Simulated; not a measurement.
# Gd (Fm-3m): seeking the equilibrium cell

Where does the pressure of Gd (Fm-3m) vanish? Whether the element takes this structure at low temperature is a separate question.

Program: an electronic-structure code. Level of theory: DFT PBE, scalar-relativistic, plane waves, PAW. These are calculated values, not measurements.

1 further run of the same task is left out (it didn't finish).

**1. The structure to begin with**

Symmetry: Fm-3m, No. 225, cubic system. Conventional cell: a = 5.172 Å, b = 5.172 Å, c = 5.172 Å, α = 90.00°, β = 90.00°, γ = 90.00°. Gd (site symmetry m-3m) has 12 Gd at 3.66 Å as nearest neighbours.

As a file:

```xyz
1
Lattice="0.0000 2.5858 2.5858 2.5858 0.0000 2.5858 2.5858 2.5858 0.0000" Properties=species:S:1:pos:R:3 pbc="T T T"
Gd    0.0000    0.0000    0.0000
```

The moments start at Gd 7.00 μB.

**2. First run, at the start cell**

Contents of input.yaml:

```yaml
crystal:
  lattice:
    - [0.0, 2.5858190855, 2.5858190855]
    - [2.5858190855, 0.0, 2.5858190855]
    - [2.5858190855, 2.5858190855, 0.0]
  atoms:
    - { symbol: Gd, position: [0.0, 0.0, 0.0], spin: 7.0 }
basis:
  ecutwfc: 420
  ecutrho_ratio: 4
kpoints:
  mp_grid: { grid: [16, 16, 16] }
hamiltonian:
  xc: pbe
scf:
  occupations: { method: gaussian, width: 0.05 }
output:
  forces: true
  stress: true
  eigenvalues: true
  populations: true
magnetization:
  spin_polarized: true
```

Run with:

```console
$ dft run input.yaml --threads 2 --pin off --max-ram 5120MiB --backend cpu --events-out ev --progress --plain --runs-dir out
```

Standard output, shortened:

```text
Warning: RAYON_NUM_THREADS=2 ignored (pool sized by the plan → 2); use --threads N
Gd: projections on atomic orbitals take those of the free atom [Kr 4d10] 4f7 5s2 5p6 5d1 6s2, of charge +0.00 (hamiltonian.pseudopotentials.projection_atoms); the dataset's partial waves leave at most 2.5e-4 of an orbital's norm unspanned inside its sphere
[...]
Pseudopotentials: kind: paw
Pseudopotential: Gd, paw, valence charge 18, recommended cutoff 420 eV (normal), Gd.paw
Functional definition: PBE
[...]
Crystal: 1 atoms, lattice volume = 34.580 Å³
Basis set: ecut = 420 eV, 645 PW (Γ), exchange–correlation on 50×50×50 points (8 copies of the dense FFT grid, shifted against one another)
Bands: 17, of which v1, the nominal top of the filled ones, is band 9 counted from 1 (8 counted from 0)
Symmetry: 48 space group operations
Space group: Fm-3m (ITA 225), of the structure as read, at distance tolerance 3.3e-5 Å
Magnetic group: BNS 225.116 (UNI 1618), of the structure as read, at distance tolerance 3.3e-5 Å
k-points: 145 of 4096
[...]
Starting moments: Σ|m| = 7 μB on 1 of 1 site
[...]
SCF iter   1: F=—  HF=-9331.957135 eV  |F-HF|=—  |Δ(HF+E_count)|=         —  Δρ=2.71e-2 (↑8.66e-3 ↓2.71e-2)  dr2=1.49e-1  dr2_m=9.47e-2  M=7.157 μB ∫|m|=7.157 μB  β_m=0.30  ethr=8.42e-4  ⟨swp⟩=1.0  Hψ=28212  notcnv=0
[...]
spin=Collinear: Kerker preconditioning applied to the charge; magnetization (m = ρ↑ − ρ↓) channel mixes plain (no charge-response kernel on spin).
[...]
SCF iter  13: F=-9332.165053 eV  HF=-9332.165053 eV  |F-HF|=3.82e-11  |Δ(HF+E_count)|=   1.94e-9  Δρ=5.07e-7 (↑8.68e-8 ↓5.07e-7)  dr2=5.83e-11  dr2_m=2.37e-11  M=7.608 μB ∫|m|=7.608 μB  ethr=7.40e-11  ⟨swp⟩=1.9  Hψ=14980  notcnv=0
[...]
SCF converged after 13 iterations
an eigenvalue changed by more than its tolerance at an iteration that met the thresholds in force, so the SCF went on 1 time: the last check found none over its tolerance
Magnetization: 7.6078 μB (12.8039 up, 5.1961 down)
Absolute magnetization: 7.6078 μB (∫|ρ↑−ρ↓|, with the PAW one-centre terms)
Spin contamination: 0.0063 ħ² per cell (⟨S²⟩ above its minimum at these occupations)
Per-site moments (μB) at R_I (Å): [(7.342739199222917, 1.5084714234798837)]
Free energy (F): -9332.165053 eV
[...]
E sigma→0 (E₀):  -9332.163418 eV
Entropy (-TS):   -0.003271 eV (-3.271 meV/atom)
Fermi energy:    11.696958 eV
[...]
--- Forces (eV/Å), atoms counted from 1 ---
  atom   1  Gd     0.00000000     0.00000000    -0.00000000
[...]
--- Stress (GPa, compression-positive) ---
       -1.297746      -0.000000       0.000000
       -0.000000      -1.297746       0.000000
       -0.000000      -0.000000      -1.297746
  P = ⅓ Tr σ = -1.2977 GPa (-12.977 kbar)
--- Band table (eV; the first three rows and the last of 290) ---
  k-point 0 ↑: bands = ["-33.6547", "-10.7630", "-10.7630", "-10.7630", "6.6541", "6.7842", "6.8546", "6.8546", "6.8546", "6.9439", "6.9439", "6.9439", "12.9434", "12.9434", "12.9434", "15.1001", "15.1001"]
[...]
--- Löwdin populations: 1 site ---
  site symbol       q [e]    m [muB]
     0     Gd     17.9576     7.5901
  spilling = 0.002353 (of n_electrons = 18.000000)
```

Wall time 8.6 s (2 threads of AMD EPYC 7R43 (Zen 3), shared host); peak memory 0.52 GiB.

In short: volume 34.580 Å³/atom, pressure -1.30 GPa, a metal on this mesh, moments in the atoms' spheres Gd 7.34 μB.

**3. Next volume, run 2**

Contents of input.yaml:

```yaml
crystal:
  lattice:
    - [0.0, 2.5783402826, 2.5783402826]
    - [2.5783402826, 0.0, 2.5783402826]
    - [2.5783402826, 2.5783402826, 0.0]
  atoms:
    - { symbol: Gd, position: [0.0, 0.0, 0.0], spin: 8.08 }
basis:
  ecutwfc: 420
  ecutrho_ratio: 4
kpoints:
  mp_grid: { grid: [16, 16, 16] }
hamiltonian:
  xc: pbe
scf:
  occupations: { method: gaussian, width: 0.05 }
output:
  forces: true
  stress: true
  eigenvalues: true
  populations: true
magnetization:
  spin_polarized: true
```

Run with:

```console
$ dft run input.yaml --threads 2 --pin off --max-ram 5120MiB --backend cpu --events-out ev --progress --plain --runs-dir out
```

Standard output, shortened:

```text
Warning: where an SCF of this run starts from atoms to list the orders of its open shells, Gd (site 0, from 0) starts with 6.64 μB on its 4f shell and 0.64 μB on its 5d shell, in the place of the 8.08 μB that the deck gives it: its open shells can hold no more by Hund's first rule. To [...]
Warning: RAYON_NUM_THREADS=2 ignored (pool sized by the plan → 2); use --threads N
Gd: projections on atomic orbitals take those of the free atom [Kr 4d10] 4f7 5s2 5p6 5d1 6s2, of charge +0.00 (hamiltonian.pseudopotentials.projection_atoms); the dataset's partial waves leave at most 2.5e-4 of an orbital's norm unspanned inside its sphere
[...]
Pseudopotentials: kind: paw
Pseudopotential: Gd, paw, valence charge 18, recommended cutoff 420 eV (normal), Gd.paw
Functional definition: PBE
[...]
Crystal: 1 atoms, lattice volume = 34.281 Å³
Basis set: ecut = 420 eV, 645 PW (Γ), exchange–correlation on 50×50×50 points (8 copies of the dense FFT grid, shifted against one another)
[...]
SCF converged after 12 iterations
Magnetization: 7.5960 μB (12.7980 up, 5.2020 down)
Absolute magnetization: 7.5960 μB (∫|ρ↑−ρ↓|, with the PAW one-centre terms)
Spin contamination: 0.0062 ħ² per cell (⟨S²⟩ above its minimum at these occupations)
Per-site moments (μB) at R_I (Å): [(7.335089614874379, 1.504108565877142)]
Free energy (F): -9332.167265 eV
[...]
E sigma→0 (E₀):  -9332.165621 eV
Entropy (-TS):   -0.003289 eV (-3.289 meV/atom)
Fermi energy:    11.814454 eV
[...]
--- Forces (eV/Å), atoms counted from 1 ---
  atom   1  Gd    -0.00000000    -0.00000000     0.00000000
[...]
--- Stress (GPa, compression-positive) ---
       -1.071983       0.000000       0.000000
       -0.000000      -1.071983       0.000000
       -0.000000      -0.000000      -1.071983
  P = ⅓ Tr σ = -1.0720 GPa (-10.720 kbar)
--- Band table (eV; the first three rows and the last of 290) ---
  k-point 0 ↑: bands = ["-33.5210", "-10.6218", "-10.6218", "-10.6218", "6.7617", "6.9144", "6.9852", "6.9852", "6.9852", "7.0772", "7.0772", "7.0772", "13.0712", "13.0712", "13.0712", "15.2480", "15.2480", "20.5912"]
[...]
--- Löwdin populations: 1 site ---
  site symbol       q [e]    m [muB]
     0     Gd     17.9591     7.5794
  spilling = 0.002273 (of n_electrons = 18.000000)
```

Run time: 8.1 s. Hardware: 2 threads of AMD EPYC 7R43 (Zen 3), shared host; peak memory 0.51 GiB.

Read off: volume 34.281 Å³/atom, pressure -1.07 GPa, a metal on this mesh, moments in the atoms' spheres Gd 7.34 μB.

**4. A new volume, run 3**

Contents of input.yaml:

```yaml
crystal:
  lattice:
    - [0.0, 2.5465894025, 2.5465894025]
    - [2.5465894025, 0.0, 2.5465894025]
    - [2.5465894025, 2.5465894025, 0.0]
  atoms:
    - { symbol: Gd, position: [0.0, 0.0, 0.0], spin: 8.07 }
basis:
  ecutwfc: 420
  ecutrho_ratio: 4
kpoints:
  mp_grid: { grid: [16, 16, 16] }
hamiltonian:
  xc: pbe
scf:
  occupations: { method: gaussian, width: 0.05 }
output:
  forces: true
  stress: true
  eigenvalues: true
  populations: true
magnetization:
  spin_polarized: true
```

Run with:

```console
$ dft run input.yaml --threads 2 --pin off --max-ram 5120MiB --backend cpu --events-out ev --progress --plain --runs-dir out
```

Standard output, shortened:

```text
Warning: where an SCF of this run starts from atoms to list the orders of its open shells, Gd (site 0, from 0) starts with 6.64 μB on its 4f shell and 0.64 μB on its 5d shell, in the place of the 8.07 μB that the deck gives it: its open shells can hold no more by Hund's first rule. To [...]
Warning: RAYON_NUM_THREADS=2 ignored (pool sized by the plan → 2); use --threads N
Gd: projections on atomic orbitals take those of the free atom [Kr 4d10] 4f7 5s2 5p6 5d1 6s2, of charge +0.00 (hamiltonian.pseudopotentials.projection_atoms); the dataset's partial waves leave at most 2.5e-4 of an orbital's norm unspanned inside its sphere
[...]
Pseudopotentials: kind: paw
Pseudopotential: Gd, paw, valence charge 18, recommended cutoff 420 eV (normal), Gd.paw
Functional definition: PBE
[...]
Crystal: 1 atoms, lattice volume = 33.030 Å³
Basis set: ecut = 420 eV, 645 PW (Γ), exchange–correlation on 50×50×50 points (8 copies of the dense FFT grid, shifted against one another)
[...]
Magnetization: 7.5286 μB (12.7643 up, 5.2357 down)
Absolute magnetization: 7.5286 μB (∫|ρ↑−ρ↓|, with the PAW one-centre terms)
Spin contamination: 0.0062 ħ² per cell (⟨S²⟩ above its minimum at these occupations)
Per-site moments (μB) at R_I (Å): [(7.291961279888312, 1.4855862742095773)]
Free energy (F): -9332.171705 eV
[...]
E sigma→0 (E₀):  -9332.169820 eV
Entropy (-TS):   -0.003770 eV (-3.770 meV/atom)
Fermi energy:    12.332053 eV
[...]
--- Forces (eV/Å), atoms counted from 1 ---
  atom   1  Gd     0.00000000     0.00000000     0.00000000
[...]
--- Stress (GPa, compression-positive) ---
       -0.044502       0.000000      -0.000000
        0.000000      -0.044502      -0.000000
       -0.000000      -0.000000      -0.044502
  P = ⅓ Tr σ = -0.0445 GPa (-0.445 kbar)
--- Band table (eV; the first three rows and the last of 290) ---
  k-point 0 ↑: bands = ["-32.9316", "-9.9990", "-9.9990", "-9.9990", "7.2410", "7.4953", "7.5689", "7.5689", "7.5689", "7.6725", "7.6725", "7.6725", "13.6330", "13.6330", "13.6330", "15.8980", "15.8980", "21.2878"]
[...]
--- Löwdin populations: 1 site ---
  site symbol       q [e]    m [muB]
     0     Gd     17.9649     7.5169
  spilling = 0.001949 (of n_electrons = 18.000000)
```

Run time: 9.3 s. Hardware: 2 threads of AMD EPYC 7R43 (Zen 3), shared host; peak memory 0.51 GiB.

Read off: volume 33.030 Å³/atom, pressure -0.04 GPa, no gap, moments in the atoms' spheres Gd 7.29 μB.

**5. The runs together**

| run | functional | volume (Å³/atom) | pressure (GPa) | energy from the first of its functional (meV/atom) | k mesh |
| --- | --- | --- | --- | --- | --- |
| 1 | PBE | 34.580 | -1.30 | 0.0 | 16×16×16 |
| 2 | PBE | 34.281 | -1.07 | -2.2 | 16×16×16 |
| 3 | PBE | 33.030 | -0.04 | -6.4 | 16×16×16 |

**6. Summary of results**

| quantity | value |
| --- | --- |
| volume | 33.030 Å³/atom |
| pressure | -0.04 GPa |
| conventional cell | a = 5.093 Å, b = 5.093 Å, c = 5.093 Å, α = 90.00°, β = 90.00°, γ = 90.00° |
| gap on the mesh | none (metal) |
| moments in the spheres | Gd 7.29 μB |

In words: The volume went from 34.58 to 33.03 Å³/atom (-4.5 %), where 0.04 GPa is left. Only the order of the starting moments is followed; others weren't tried in this session. No U acts on the 4f shell, so its levels can lie too near the Fermi level. Spin–orbit coupling is left out, though the cell holds Gd; it splits the 4f levels.
